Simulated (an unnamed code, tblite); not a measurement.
# Mn(tmeda)(tfac)2 (C₁₆H₂₄F₆MnN₂O₄): which spin state is lowest, part 3 of 4

Aim: set other spin states of Mn(tmeda)(tfac)2 (C₁₆H₂₄F₆MnN₂O₄) against its sextet, on many levels of theory.

unnamed code, Gaussian basis; as each input shows.

### Step 13. Relaxing the quartet

Contents of in.yaml:

```yaml
crystal:
  periodic: [false, false, false]
  atoms:
    - {symbol: Mn, position_ang: [0.163017, -0.043711, 0.161084]}
    - {symbol: N, position_ang: [0.345089, -0.220669, 2.469454]}
    - {symbol: C, position_ang: [-0.235877, 0.991449, 3.066974]}
    - {symbol: C, position_ang: [-0.384046, -1.412511, 2.926796]}
    - {symbol: C, position_ang: [1.792838, -0.330496, 2.732068]}
    - {symbol: C, position_ang: [2.620113, 0.588782, 1.831525]}
    - {symbol: N, position_ang: [2.441347, 0.281139, 0.401507]}
    - {symbol: C, position_ang: [3.122117, -0.957451, 0.000814]}
    - {symbol: C, position_ang: [2.872641, 1.399167, -0.453022]}
    - {symbol: H, position_ang: [-0.166519, 0.964893, 4.181345]}
    - {symbol: H, position_ang: [-1.299045, 1.066156, 2.770239]}
    - {symbol: H, position_ang: [0.268972, 1.896824, 2.684191]}
    - {symbol: H, position_ang: [-0.307164, -1.546242, 4.032956]}
    - {symbol: H, position_ang: [0.009665, -2.305809, 2.407430]}
    - {symbol: H, position_ang: [-1.451597, -1.305783, 2.652473]}
    - {symbol: H, position_ang: [2.085357, -1.386282, 2.561529]}
    - {symbol: H, position_ang: [2.026641, -0.107390, 3.802066]}
    - {symbol: H, position_ang: [3.696240, 0.523379, 2.128959]}
    - {symbol: H, position_ang: [2.311859, 1.642852, 1.983701]}
    - {symbol: H, position_ang: [4.229204, -0.873933, 0.125283]}
    - {symbol: H, position_ang: [2.891392, -1.165881, -1.060763]}
    - {symbol: H, position_ang: [2.751209, -1.817995, 0.587547]}
    - {symbol: H, position_ang: [3.965160, 1.601801, -0.342601]}
    - {symbol: H, position_ang: [2.656509, 1.146205, -1.508651]}
    - {symbol: H, position_ang: [2.291753, 2.304869, -0.200033]}
    - {symbol: O, position_ang: [-1.949836, -0.030565, 0.152149]}
    - {symbol: C, position_ang: [-2.638206, 0.821565, -0.500119]}
    - {symbol: C, position_ang: [-3.954857, 0.353182, -1.076734]}
    - {symbol: C, position_ang: [-2.214097, 2.160656, -0.756769]}
    - {symbol: C, position_ang: [-0.971670, 2.663813, -0.353263]}
    - {symbol: C, position_ang: [-0.629981, 4.135317, -0.647200]}
    - {symbol: F, position_ang: [-0.496521, 4.820442, 0.515496]}
    - {symbol: F, position_ang: [-1.563117, 4.770402, -1.390839]}
    - {symbol: F, position_ang: [0.550926, 4.223932, -1.305027]}
    - {symbol: O, position_ang: [-0.038659, 2.050268, 0.268116]}
    - {symbol: H, position_ang: [-4.375475, -0.456656, -0.451270]}
    - {symbol: H, position_ang: [-3.758251, -0.063416, -2.087916]}
    - {symbol: H, position_ang: [-4.687816, 1.174827, -1.188995]}
    - {symbol: H, position_ang: [-2.884000, 2.825016, -1.316008]}
    - {symbol: O, position_ang: [0.241595, -2.152523, 0.001020]}
    - {symbol: C, position_ang: [-0.354056, -2.800191, -0.925597]}
    - {symbol: C, position_ang: [-0.818515, -4.198747, -0.581832]}
    - {symbol: C, position_ang: [-0.624718, -2.277608, -2.220385]}
    - {symbol: C, position_ang: [-0.280924, -0.971575, -2.611771]}
    - {symbol: C, position_ang: [-0.778468, -0.465396, -3.979526]}
    - {symbol: F, position_ang: [-1.835950, 0.373172, -3.796205]}
    - {symbol: F, position_ang: [-1.193204, -1.459749, -4.799582]}
    - {symbol: F, position_ang: [0.179676, 0.227562, -4.622072]}
    - {symbol: O, position_ang: [0.350650, -0.096043, -1.936486]}
    - {symbol: H, position_ang: [-1.631557, -4.130769, 0.172210]}
    - {symbol: H, position_ang: [0.011662, -4.759608, -0.106558]}
    - {symbol: H, position_ang: [-1.192510, -4.761129, -1.457489]}
    - {symbol: H, position_ang: [-1.158985, -2.909542, -2.940221]}
basis:
  gaussian: {orbitals: def2-SVP, fitting: {mean_field: def2-universal-jkfit}}
magnetization: {spin_polarized: true, initial_magnetization: 3}
hamiltonian: {xc: pbe, dispersion: d4}
scf: {lower_state_search: "off"}
output: {orbitals: {seedname: orbitals}}
relax: {f_tol: 0.03, max_steps: 70}
```

The run is started by

```
$ dft run in.yaml --threads 4 --pin off --events-out ev --progress --plain --max-ram 46080MiB --backend cuda --devices 0, --max-vram 37GiB
```

What it wrote:

```text
Functional definition: PBE
  name "PBE"
  cite "Perdew, Burke & Ernzerhof, Phys. Rev. Lett. 77, 3865 (1996) doi:10.1103/PhysRevLett.77.3865"
  parent pbe
  parameter kappa = 0.804
  parameter beta = 0.06672455060314922
  exchange = pbe_x(kappa = kappa, mu = beta*pi^2/3)
  correlation = pbe_c(beta = beta)
these checks for a lower state are left out or cut short: stability, starts, cluster_reference, orbital_swaps, neighbouring_geometries, increment
2820 factors; integrals over basis functions are off by at most 2.4e-1 eV
mean field evaluation 1: about -75643.6262 eV, gradient 9.4e1 eV
mean field evaluation 2: about -75518.3674 eV, gradient 1.9e2 eV
mean field evaluation 4: about -75663.1775 eV, gradient 7.2e1 eV
mean field evaluation 8: about -75683.5478 eV, gradient 1.0e1 eV
mean field evaluation 16: about -75684.0501 eV, gradient 4.2e-1 eV
mean field evaluation 32: about -75684.0841 eV, gradient 7.3e-2 eV
mean field -75684.08483183 eV, -2781.3388170547 hartree, gradient 2.3e-6 eV, S^2 4.348497; 0 other end points of the search recorded, 0 dependent functions left out
the calculation of the forces begins
reference -75684.08490192 eV, -2781.3388196301 hartree; 124, 121 occupied and 419, 422 virtual orbitals, 2820 factors
relax step   1: F+E_penalty+E_count = -75686.15881243 eV  Δ(F+E_penalty+E_count) = +0.000e0 eV  max|allowed force component| = 1.278e0 eV/Å  Δτ_max = 0.0000 Å  (132 SCF iters, accepted)
these checks for a lower state are left out or cut short: stability, starts, cluster_reference, orbital_swaps, neighbouring_geometries, increment
2820 factors; integrals over basis functions are off by at most 2.4e-1 eV
mean field -75684.37070121 eV, -2781.3493225603 hartree, gradient 8.0e-6 eV, S^2 4.175314; 0 other end points of the search recorded, 0 dependent functions left out
the calculation of the forces begins
reference -75684.37077092 eV, -2781.3493251223 hartree; 124, 121 occupied and 419, 422 virtual orbitals, 2820 factors
relax step   2: F+E_penalty+E_count = -75686.49300349 eV  Δ(F+E_penalty+E_count) = -3.342e-1 eV  max|allowed force component| = 1.165e0 eV/Å  Δτ_max = 0.1391 Å  (47 SCF iters, accepted)
these checks for a lower state are left out or cut short: stability, starts, cluster_reference, orbital_swaps, neighbouring_geometries, increment
2820 factors; integrals over basis functions are off by at most 2.4e-1 eV
mean field -75684.56432622 eV, -2781.3564381482 hartree, gradient 6.2e-6 eV, S^2 4.098089; 0 other end points of the search recorded, 0 dependent functions left out
the calculation of the forces begins
reference -75684.56439518 eV, -2781.3564406827 hartree; 124, 121 occupied and 419, 422 virtual orbitals, 2820 factors
relax step   3: F+E_penalty+E_count = -75686.72861351 eV  Δ(F+E_penalty+E_count) = -2.356e-1 eV  max|allowed force component| = 7.891e-1 eV/Å  Δτ_max = 0.1916 Å  (41 SCF iters, accepted)
these checks for a lower state are left out or cut short: stability, starts, cluster_reference, orbital_swaps, neighbouring_geometries, increment
2820 factors; integrals over basis functions are off by at most 2.4e-1 eV
mean field evaluation 64: about -75684.6291 eV, gradient 1.6e-2 eV
mean field -75684.62909114 eV, -2781.3588182153 hartree, gradient 2.0e-6 eV, S^2 4.097965; 0 other end points of the search recorded, 0 dependent functions left out
the calculation of the forces begins
reference -75684.62916011 eV, -2781.3588207498 hartree; 124, 121 occupied and 419, 422 virtual orbitals, 2820 factors
relax step   4: F+E_penalty+E_count = -75686.78861175 eV  Δ(F+E_penalty+E_count) = -6.000e-2 eV  max|allowed force component| = 4.705e-1 eV/Å  Δτ_max = 0.0863 Å  (35 SCF iters, accepted)
these checks for a lower state are left out or cut short: stability, starts, cluster_reference, orbital_swaps, neighbouring_geometries, increment
2820 factors; integrals over basis functions are off by at most 2.4e-1 eV
mean field -75684.67598654 eV, -2781.3605415894 hartree, gradient 4.8e-6 eV, S^2 4.100034; 0 other end points of the search recorded, 0 dependent functions left out
the calculation of the forces begins
reference -75684.67605545 eV, -2781.3605441217 hartree; 124, 121 occupied and 419, 422 virtual orbitals, 2820 factors
relax step   5: F+E_penalty+E_count = -75686.82854941 eV  Δ(F+E_penalty+E_count) = -3.994e-2 eV  max|allowed force component| = 1.698e-1 eV/Å  Δτ_max = 0.1393 Å  (36 SCF iters, accepted)
these checks for a lower state are left out or cut short: stability, starts, cluster_reference, orbital_swaps, neighbouring_geometries, increment
2820 factors; integrals over basis functions are off by at most 2.4e-1 eV
mean field -75684.70796252 eV, -2781.3617166849 hartree, gradient 2.7e-6 eV, S^2 4.103712; 0 other end points of the search recorded, 0 dependent functions left out
the calculation of the forces begins
reference -75684.70803159 eV, -2781.3617192233 hartree; 124, 121 occupied and 419, 422 virtual orbitals, 2820 factors
relax step   6: F+E_penalty+E_count = -75686.85189059 eV  Δ(F+E_penalty+E_count) = -2.334e-2 eV  max|allowed force component| = 2.411e-1 eV/Å  Δτ_max = 0.1710 Å  (35 SCF iters, accepted)
these checks for a lower state are left out or cut short: stability, starts, cluster_reference, orbital_swaps, neighbouring_geometries, increment
2820 factors; integrals over basis functions are off by at most 2.4e-1 eV
mean field -75684.73201405 eV, -2781.3626005626 hartree, gradient 1.3e-6 eV, S^2 4.101396; 0 other end points of the search recorded, 0 dependent functions left out
the calculation of the forces begins
reference -75684.73208335 eV, -2781.3626031092 hartree; 124, 121 occupied and 419, 422 virtual orbitals, 2820 factors
relax step   7: F+E_penalty+E_count = -75686.87287605 eV  Δ(F+E_penalty+E_count) = -2.099e-2 eV  max|allowed force component| = 2.318e-1 eV/Å  Δτ_max = 0.1949 Å  (34 SCF iters, accepted)
these checks for a lower state are left out or cut short: stability, starts, cluster_reference, orbital_swaps, neighbouring_geometries, increment
2820 factors; integrals over basis functions are off by at most 2.4e-1 eV
mean field evaluation 96: about -75684.7480 eV, gradient 2.2e-1 eV
mean field -75684.74573031 eV, -2781.3631046258 hartree, gradient 1.9e-6 eV, S^2 4.096236; 0 other end points of the search recorded, 0 dependent functions left out
the calculation of the forces begins
reference -75684.74579978 eV, -2781.3631071787 hartree; 124, 121 occupied and 419, 422 virtual orbitals, 2820 factors
relax step   8: F+E_penalty+E_count = -75686.88837589 eV  Δ(F+E_penalty+E_count) = -1.550e-2 eV  max|allowed force component| = 2.697e-1 eV/Å  Δτ_max = 0.1948 Å  (33 SCF iters, accepted)
these checks for a lower state are left out or cut short: stability, starts, cluster_reference, orbital_swaps, neighbouring_geometries, increment
2820 factors; integrals over basis functions are off by at most 2.4e-1 eV
mean field -75684.75254315 eV, -2781.3633549928 hartree, gradient 4.4e-6 eV, S^2 4.096679; 0 other end points of the search recorded, 0 dependent functions left out
the calculation of the forces begins
reference -75684.75261269 eV, -2781.3633575486 hartree; 124, 121 occupied and 419, 422 virtual orbitals, 2820 factors
relax step   9: F+E_penalty+E_count = -75686.89575912 eV  Δ(F+E_penalty+E_count) = -7.383e-3 eV  max|allowed force component| = 3.249e-1 eV/Å  Δτ_max = 0.1950 Å  (28 SCF iters, accepted)
these checks for a lower state are left out or cut short: stability, starts, cluster_reference, orbital_swaps, neighbouring_geometries, increment
2820 factors; integrals over basis functions are off by at most 2.4e-1 eV
mean field -75684.75449916 eV, -2781.3634268750 hartree, gradient 3.2e-6 eV, S^2 4.094173; 0 other end points of the search recorded, 0 dependent functions left out
the calculation of the forces begins
reference -75684.75456866 eV, -2781.3634294289 hartree; 124, 121 occupied and 419, 422 virtual orbitals, 2820 factors
relax step  10: F+E_penalty+E_count = -75686.89966238 eV  Δ(F+E_penalty+E_count) = -3.903e-3 eV  max|allowed force component| = 2.774e-1 eV/Å  Δτ_max = 0.1136 Å  (29 SCF iters, accepted)
these checks for a lower state are left out or cut short: stability, starts, cluster_reference, orbital_swaps, neighbouring_geometries, increment
2820 factors; integrals over basis functions are off by at most 2.4e-1 eV
mean field -75684.75878514 eV, -2781.3635843819 hartree, gradient 2.0e-6 eV, S^2 4.092215; 0 other end points of the search recorded, 0 dependent functions left out
the calculation of the forces begins
reference -75684.75885463 eV, -2781.3635869357 hartree; 124, 121 occupied and 419, 422 virtual orbitals, 2820 factors
relax step  11: F+E_penalty+E_count = -75686.90366507 eV  Δ(F+E_penalty+E_count) = -4.003e-3 eV  max|allowed force component| = 1.495e-1 eV/Å  Δτ_max = 0.0304 Å  (28 SCF iters, accepted)
these checks for a lower state are left out or cut short: stability, starts, cluster_reference, orbital_swaps, neighbouring_geometries, increment
2820 factors; integrals over basis functions are off by at most 2.4e-1 eV
mean field evaluation 128: about -75684.7608 eV, gradient 1.5e-3 eV
mean field -75684.76082636 eV, -2781.3636593953 hartree, gradient 4.3e-6 eV, S^2 4.089708; 0 other end points of the search recorded, 0 dependent functions left out
the calculation of the forces begins
reference -75684.76089576 eV, -2781.3636619457 hartree; 124, 121 occupied and 419, 422 virtual orbitals, 2820 factors
relax step  12: F+E_penalty+E_count = -75686.90229173 eV  Δ(F+E_penalty+E_count) = +1.373e-3 eV  max|allowed force component| = 1.206e-1 eV/Å  Δτ_max = 0.0531 Å  (29 SCF iters, rejected (line search))
these checks for a lower state are left out or cut short: stability, starts, cluster_reference, orbital_swaps, neighbouring_geometries, increment
2820 factors; integrals over basis functions are off by at most 2.4e-1 eV
mean field -75684.76177542 eV, -2781.3636942726 hartree, gradient 3.5e-6 eV, S^2 4.090906; 0 other end points of the search recorded, 0 dependent functions left out
the calculation of the forces begins
reference -75684.76184489 eV, -2781.3636968257 hartree; 124, 121 occupied and 419, 422 virtual orbitals, 2820 factors
relax step  13: F+E_penalty+E_count = -75686.90535987 eV  Δ(F+E_penalty+E_count) = -1.695e-3 eV  max|allowed force component| = 1.937e-2 eV/Å  Δτ_max = 0.0259 Å  (28 SCF iters, accepted)
Total energy: -75686.90542934 eV, -2781.4424721012 hartree
Atom 0 at     0.165307     0.036863    -0.060656 Å, force     0.015744     0.002093     0.012359 eV/Å
Atom 1 at     0.176087    -0.088868     2.316309 Å, force     0.001963     0.003009    -0.002325 eV/Å
Atom 2 at    -0.377996     1.155422     2.861372 Å, force    -0.000725    -0.000031     0.003555 eV/Å
Atom 3 at    -0.594424    -1.241978     2.788343 Å, force    -0.000934     0.000030    -0.000030 eV/Å
Atom 4 at     1.613898    -0.227378     2.595349 Å, force     0.001322     0.000888     0.000970 eV/Å
Atom 5 at     2.465343     0.615676     1.647289 Å, force    -0.001841    -0.003405    -0.000553 eV/Å
Atom 6 at     2.307005     0.209913     0.227631 Å, force     0.001063     0.002934    -0.000041 eV/Å
Atom 7 at     2.994327    -1.064643    -0.059994 Å, force    -0.002432     0.001232    -0.000640 eV/Å
Atom 8 at     2.843757     1.252931    -0.674697 Å, force    -0.000820    -0.000505    -0.000961 eV/Å
Atom 9 at    -0.354079     1.156709     3.978636 Å, force    -0.000023    -0.000076    -0.001280 eV/Å
Atom 10 at    -1.428388     1.266923     2.529282 Å, force     0.000546    -0.000042     0.000526 eV/Å
Atom 11 at     0.174294     2.034415     2.484920 Å, force    -0.000941    -0.001720     0.002862 eV/Å
Atom 12 at    -0.558638    -1.345095     3.900836 Å, force     0.001185     0.000610     0.000268 eV/Å
Atom 13 at    -0.207008    -2.160451     2.310996 Å, force     0.000148    -0.000567     0.000954 eV/Å
Atom 14 at    -1.650097    -1.119783     2.477270 Å, force     0.000231    -0.000128     0.000490 eV/Å
Atom 15 at     1.878412    -1.298618     2.488867 Å, force     0.000638     0.000183    -0.000676 eV/Å
Atom 16 at     1.858109     0.053598     3.650058 Å, force    -0.001613    -0.002095     0.000833 eV/Å
Atom 17 at     3.537933     0.553639     1.948691 Å, force    -0.000435     0.000420    -0.000106 eV/Å
Atom 18 at     2.167332     1.680385     1.714582 Å, force     0.001080    -0.000632     0.000081 eV/Å
Atom 19 at     4.093315    -0.953567     0.086514 Å, force    -0.000444    -0.000088    -0.000328 eV/Å
Atom 20 at     2.788262    -1.349064    -1.107836 Å, force    -0.000628     0.000210    -0.000281 eV/Å
Atom 21 at     2.609497    -1.872027     0.586173 Å, force    -0.000688    -0.000972    -0.000034 eV/Å
Atom 22 at     3.937743     1.383601    -0.510442 Å, force    -0.000684     0.000085    -0.000533 eV/Å
Atom 23 at     2.658603     0.944681    -1.720269 Å, force    -0.000146     0.001173    -0.001673 eV/Å
Atom 24 at     2.314598     2.204648    -0.494552 Å, force    -0.000327    -0.000524    -0.000338 eV/Å
Atom 25 at    -1.666546    -0.091281    -0.296435 Å, force    -0.019369     0.001983     0.000026 eV/Å
Atom 26 at    -2.529110     0.864923    -0.532842 Å, force     0.008105     0.001911    -0.017584 eV/Å
Atom 27 at    -3.894172     0.398741    -0.959360 Å, force    -0.005752    -0.000940     0.003210 eV/Å
Atom 28 at    -2.195699     2.232627    -0.441723 Å, force    -0.002249     0.003333     0.008044 eV/Å
Atom 29 at    -0.898203     2.671631    -0.154489 Å, force     0.003980    -0.006856    -0.002068 eV/Å
Atom 30 at    -0.572409     4.134585     0.036019 Å, force    -0.008580     0.011451     0.017501 eV/Å
Atom 31 at    -0.218519     4.390871     1.334423 Å, force     0.000806    -0.000134    -0.010937 eV/Å
Atom 32 at    -1.609011     4.946563    -0.262131 Å, force     0.002992    -0.000406     0.000966 eV/Å
Atom 33 at     0.486769     4.514550    -0.723036 Å, force     0.001944     0.000289    -0.003249 eV/Å
Atom 34 at     0.144984     1.901185     0.025773 Å, force    -0.000681    -0.006085    -0.003598 eV/Å
Atom 35 at    -4.253329    -0.413815    -0.294789 Å, force    -0.002725     0.004174    -0.001506 eV/Å
Atom 36 at    -3.834427    -0.024260    -1.985926 Å, force     0.003474     0.001624     0.005536 eV/Å
Atom 37 at    -4.632609     1.222360    -0.962409 Å, force     0.003592    -0.003361    -0.002334 eV/Å
Atom 38 at    -2.975258     2.984647    -0.614960 Å, force    -0.003461    -0.000093    -0.000003 eV/Å
Atom 39 at     0.282050    -1.955259    -0.011571 Å, force    -0.001237    -0.009796    -0.006161 eV/Å
Atom 40 at    -0.211414    -2.745193    -0.906280 Å, force     0.007635     0.004797     0.008995 eV/Å
Atom 41 at    -0.596726    -4.119205    -0.411643 Å, force    -0.001768    -0.001285     0.001522 eV/Å
Atom 42 at    -0.430563    -2.395275    -2.254409 Å, force    -0.001329    -0.002202    -0.004233 eV/Å
Atom 43 at    -0.113120    -1.119308    -2.770056 Å, force    -0.000446     0.007211     0.008027 eV/Å
Atom 44 at    -0.657441    -0.733085    -4.156204 Å, force    -0.000604     0.001359     0.000894 eV/Å
Atom 45 at    -1.750296     0.063118    -4.005564 Å, force     0.000996    -0.006116    -0.002719 eV/Å
Atom 46 at    -1.037069    -1.804838    -4.893661 Å, force    -0.000149     0.000123    -0.001098 eV/Å
Atom 47 at     0.251294    -0.042401    -4.870556 Å, force     0.003223     0.000359    -0.000055 eV/Å
Atom 48 at     0.503349    -0.192827    -2.162676 Å, force    -0.001318    -0.003216    -0.012158 eV/Å
Atom 49 at    -1.439622    -4.026124     0.305878 Å, force     0.000655    -0.000018    -0.000450 eV/Å
Atom 50 at     0.250098    -4.567922     0.147153 Å, force    -0.000650    -0.000174    -0.000457 eV/Å
Atom 51 at    -0.897572    -4.800085    -1.229063 Å, force     0.000560     0.000661     0.000783 eV/Å
Atom 52 at    -0.918611    -3.122850    -2.914135 Å, force     0.001113    -0.000676     0.000011 eV/Å
Dipole moment:     0.462195    -0.756431     1.068500 e Å
Checks for a lower state left out: stability, starts, cluster_reference, orbital_swaps, neighbouring_geometries, increment
```

Wall time 71 s (1 × H100 (card shared with other runs) with 4 threads of AMD EPYC 7R13, shared host).

Step by step: (the energy doesn't fall at every step)

| step | energy from step 1 (eV) | largest force component (eV/Å) |
| --- | --- | --- |
| 1 | 0.0000 | 1.2784 |
| 2 | -0.3342 | 1.1650 |
| 3 | -0.5698 | 0.7891 |
| 4 | -0.6298 | 0.4705 |
| 5 | -0.6697 | 0.1698 |
| 6 | -0.6931 | 0.2411 |
| 7 | -0.7141 | 0.2318 |
| 8 | -0.7296 | 0.2697 |
| 9 | -0.7369 | 0.3249 |
| 10 | -0.7409 | 0.2774 |
| 11 | -0.7449 | 0.1495 |
| 12 | -0.7435 | 0.1206 |
| 13 | -0.7465 | 0.0194 |

Distances of close pairs at the start and the end, largest changes first:

| bond | before (Å) | after (Å) | change (Å) |
| --- | --- | --- | --- |
| Mn1–O26 | 2.113 | 1.851 | -0.262 |
| Mn1–O35 | 2.106 | 1.866 | -0.240 |
| Mn1–N7 | 2.314 | 2.168 | -0.146 |
| Mn1–O40 | 2.116 | 1.996 | -0.120 |
| Mn1–N2 | 2.322 | 2.380 | +0.058 |
| Mn1–O49 | 2.107 | 2.141 | +0.035 |
| O26–C27 | 1.275 | 1.309 | +0.034 |
| C30–O35 | 1.278 | 1.309 | +0.031 |

### Step 14. Quartet, GFN1-xTB

Tight binding, by tblite at 300 K electronic temperature and without a spin-polarisation term:

```python
tblite.interface.Calculator('GFN1-xTB', numbers, positions, charge=0, uhf=3).singlepoint()
```

Energy -2862.9993 eV.

### Step 15. Quartet, GFN2-xTB

Tight binding, by tblite at 300 K electronic temperature and without a spin-polarisation term:

```python
tblite.interface.Calculator('GFN2-xTB', numbers, positions, charge=0, uhf=3).singlepoint()
```

Energy -2719.8069 eV.

(Part 3 of 4 ends here.)
